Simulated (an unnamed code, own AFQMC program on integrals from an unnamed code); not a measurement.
# TiNH₂F₂ (quartet): AFQMC on the coupled-cluster ladder as a fragment species, def2-TZVP, part 2 of 2

unnamed code, Gaussian basis, and an in-house AFQMC program on its integrals; all values are calculated; def2-TZVP, frozen cores. The steps go on from the part before.

**10. CCSD(T) on UHF**

File in.yaml:

```yaml
crystal:
  periodic: [false, false, false]
  atoms:
    - {symbol: N, position_ang: [-0.745821, 1.026982, 0.312184]}
    - {symbol: Ti, position_ang: [0.414784, -0.535766, -0.764040]}
    - {symbol: F, position_ang: [-0.685332, -1.869302, -1.258571]}
    - {symbol: F, position_ang: [2.143287, -0.047367, -0.847962]}
    - {symbol: H, position_ang: [-1.208440, 1.844415, -0.109327]}
    - {symbol: H, position_ang: [-0.921179, 1.070437, 1.325516]}
basis:
  gaussian: {orbitals: "def2-QZVPP.json"}
magnetization: {spin_polarized: true, initial_magnetization: 3}
correlation: {method: ccsd_t, electrons: outside_noble_gas}
```

Launch:

```console
$ dft run in.yaml --threads 2 --pin off --events-out ev --progress --plain --max-ram 34560MiB --backend cuda --devices 0, --max-vram 37GiB
```

The program printed:

```text
Functional definition: HF
  name "HF"
  cite "Fock, Z. Phys. 61, 126 (1930) doi:10.1007/BF01340294"
  parent pbe
  exchange = exact_x
  correlation = 0
2057 factors; integrals over basis functions are off by at most 8.0e-4 eV
mean field evaluation 1: about -30012.5772 eV, gradient 3.6e1 eV
mean field evaluation 2: about -30012.5830 eV, gradient 3.6e1 eV
mean field evaluation 4: about -30018.4528 eV, gradient 4.3e0 eV
mean field evaluation 8: about -30018.9833 eV, gradient 5.1e-1 eV
mean field evaluation 16: about -30019.0011 eV, gradient 3.0e-6 eV
mean field evaluation 32: about -30019.0011 eV, gradient 1.1e-2 eV
mean field evaluation 64: about -30018.9774 eV, gradient 2.5e0 eV
mean field evaluation 96: about -30016.5638 eV, gradient 1.9e0 eV
mean field evaluation 128: about -30017.1288 eV, gradient 3.4e0 eV
mean field evaluation 160: about -30015.9888 eV, gradient 9.8e-4 eV
mean field evaluation 192: about -30018.3292 eV, gradient 1.0e-3 eV
mean field evaluation 224: about -30017.6524 eV, gradient 5.6e-1 eV
mean field evaluation 256: about -30018.9203 eV, gradient 8.9e-1 eV
mean field evaluation 288: about -30018.1484 eV, gradient 4.0e-3 eV
mean field evaluation 320: about -30015.6624 eV, gradient 1.3e-2 eV
mean field -30019.00107205 eV, -1103.1779417880 hartree, gradient 3.0e-6 eV, S^2 3.763223; 15 other end points of the search recorded, 0 dependent functions left out
determinant -30019.00107205 eV, -1103.1779417880 hartree, with singles and doubles -30042.39620140 eV, -1104.0376969339 hartree
determinant -30018.32915898 eV, -1103.1532494382 hartree, with singles and doubles -30041.46973308 eV, -1104.0036498511 hartree
determinant -30018.14841348 eV, -1103.1466071634 hartree, with singles and doubles -30041.34465864 eV, -1103.9990534503 hartree
determinant -30017.84227023 eV, -1103.1353566066 hartree, with singles and doubles -30041.16160810 eV, -1103.9923264670 hartree
determinant -30017.65675103 eV, -1103.1285389020 hartree, with singles and doubles -30040.87563576 eV, -1103.9818171773 hartree
determinant -30015.98877151 eV, -1103.0672417851 hartree, with singles and doubles -30039.44135947 eV, -1103.9291084958 hartree
determinant -30015.94631115 eV, -1103.0656813958 hartree, with singles and doubles -30039.19340839 eV, -1103.9199964617 hartree
12 core orbitals not correlated: weight in the atoms' cores, before any rotation towards them, 0.925 or more for the frozen orbitals, at most 0.071 for the correlated occupied ones
reference -30019.00107205 eV, -1103.1779417880 hartree; 14, 11 occupied and 298, 301 virtual orbitals, 2057 factors
second order -22.84321269 eV of doubles, -0.00000000 eV of singles
cycle   1  -23.10498053 eV  change    -2.1e0 eV  update   4.1e-2
cycle   2  -23.18878828 eV  change   -8.4e-2 eV  update   1.4e-2
cycle   3  -23.19077290 eV  change   -2.0e-3 eV  update   9.7e-3
cycle   4  -23.19731166 eV  change   -6.5e-3 eV  update   4.5e-3
cycle   5  -23.20053729 eV  change   -3.2e-3 eV  update   2.2e-3
cycle   6  -23.20229508 eV  change   -1.8e-3 eV  update   1.2e-3
cycle   7  -23.20205267 eV  change    2.4e-4 eV  update   7.9e-4
cycle   8  -23.20246852 eV  change   -4.2e-4 eV  update   5.4e-4
cycle   9  -23.20263147 eV  change   -1.6e-4 eV  update   3.8e-4
cycle  10  -23.20258585 eV  change    4.6e-5 eV  update   2.3e-4
cycle  11  -23.20276409 eV  change   -1.8e-4 eV  update   1.2e-4
cycle  12  -23.20280029 eV  change   -3.6e-5 eV  update   5.7e-5
cycle  13  -23.20278283 eV  change    1.7e-5 eV  update   2.8e-5
perturbative correction -0.83810355 eV, -0.0307997373 hartree
Total energy: -30043.04195842 eV, -1104.0614280667 hartree
```

Wall time 60 s (1 × NVIDIA H100 80GB HBM3 with 2 threads of AMD EPYC 7R13 (Zen 3), shared host); peak host memory 6.1 GiB.

From the report: ⟨S²⟩ of the determinant 3.763 (pure quartet: 3.75); correlation -24.0409 eV; T1 0.021; largest double amplitude 0.05.

**11. Phaseless AFQMC, CISD trial on UHF**


Launch:

```console
$ afqmc ham --method phaseless --trial cisd --walkers 400 --populations 10 --least-time 60 --time-step 0.005 --steps-per-block 50 --equilibration-blocks 40 --max-blocks 4000 --target-error 0.0003 --factor-cut 1e-05 --start spin_pure --seed 777 --release-times 0.24,0.48,0.8,1.2 --release-step 0.04 --release-every 5 --taylor-order 6
```

The program printed:

```text
orbitals 138  electrons 14 11  factors 1060 of 1115
reference energy -1103.14517300 Eh
CCSD correlation -0.77993993 Eh in 19 cycles, weight of the determinant in the CISD state 0.8184
energy of the start -1103.924202 Eh
 block  time / (1/Eh)  mean weight  energy / Eh
     1     0.250  0.9980  -1103.910957
     2     0.500  0.9996  -1103.927168
     3     0.750  1.0032  -1103.936439
     4     1.000  0.9993  -1103.943871
     5     1.250  1.0003  -1103.944744
     6     1.500  1.0027  -1103.950686
     7     1.750  0.9992  -1103.947912
     8     2.000  1.0007  -1103.948371
     9     2.250  1.0006  -1103.936117
    10     2.500  0.9993  -1103.940432
    11     2.750  1.0024  -1103.945089
    16     4.000  1.0055  -1103.955653
    21     5.250  1.0008  -1103.948628
    26     6.500  1.0004  -1103.945628
    31     7.750  0.9976  -1103.944517
    36     9.000  1.0030  -1103.943223
    41    10.250  1.0001  -1103.951321
    46    11.500  0.9974  -1103.947464
    51    12.750  0.9995  -1103.954511
    56    14.000  1.0018  -1103.954233
    61    15.250  0.9998  -1103.965160
    66    16.500  0.9997  -1103.949162
    71    17.750  1.0031  -1103.948117
    76    19.000  1.0024  -1103.953970
    81    20.250  1.0017  -1103.954455
    86    21.500  1.0002  -1103.950095
    91    22.750  1.0035  -1103.953271
    96    24.000  0.9995  -1103.948396
   101    25.250  1.0008  -1103.946625
   106    26.500  1.0022  -1103.950820
   111    27.750  0.9972  -1103.965380
   116    29.000  0.9997  -1103.949748
   121    30.250  1.0008  -1103.947824
   126    31.500  0.9990  -1103.944300
   131    32.750  1.0012  -1103.954243
   136    34.000  0.9983  -1103.944240
   141    35.250  0.9981  -1103.943308
   146    36.500  1.0000  -1103.949497
   151    37.750  0.9977  -1103.946065
   156    39.000  0.9997  -1103.953240
   161    40.250  0.9991  -1103.954771
   166    41.500  0.9965  -1103.951327
   171    42.750  1.0005  -1103.971150
   176    44.000  0.9989  -1103.944294
   181    45.250  0.9982  -1103.955304
   186    46.500  0.9992  -1103.949759
   191    47.750  1.0015  -1103.946634
   196    49.000  0.9990  -1103.965031
   201    50.250  0.9994  -1103.965381
   206    51.500  1.0022  -1103.950345
   211    52.750  1.0030  -1103.951033
   216    54.000  1.0022  -1103.948476
error from the spread of 10 populations
released: time / (1/Eh)  energy / Eh  error  mean overlap
  0.24  -1103.951287  0.001250  0.9837
  0.48  -1103.951681  0.001047  0.9817
  0.80  -1103.953919  0.001384  0.9679
  1.20  -1103.949982  0.002303  0.9740
energy -1103.950630 +/- 0.000747 Eh
```

Energy -30040.0270 ± 0.0203 eV. Caveats: constraint bias not in the error; error above the target.

**12. All levels side by side**

On the UHF determinant, counted from CCSD(T) (a yardstick, not exact):

```csv
level,energy (eV),from CCSD(T) (meV),statistical error (meV)
HF,-30018.1094,+21904.8,
MP2,-30038.7697,+1244.6,
CCSD,-30039.3326,+681.6,
CCSD(T),-30040.0142,0.0,
"Phaseless AFQMC, CISD trial, step 0.005, 400 walkers",-30040.0270,-12.8,20.3
```

The functionals' totals stand on their own zeros and serve differences with other points: PBE -30063.292 eV; r2SCAN -30072.522 eV; PBE0 -30063.826 eV; B3LYP -30076.863 eV; wB97M-V -30072.602 eV; B2PLYP -30065.311 eV.

**13. What came out**

The summary covers parts 1 to 2.

```
                                       quantity             value
Phaseless AFQMC, CISD trial on UHF from CCSD(T)  -12.8 ± 20.3 meV
```

On UHF the phaseless walk with the CISD trial lies -12.8 meV from CCSD(T), within three error bars. Error bars are statistical and leave out the constraint, the time step and what remains of the start.
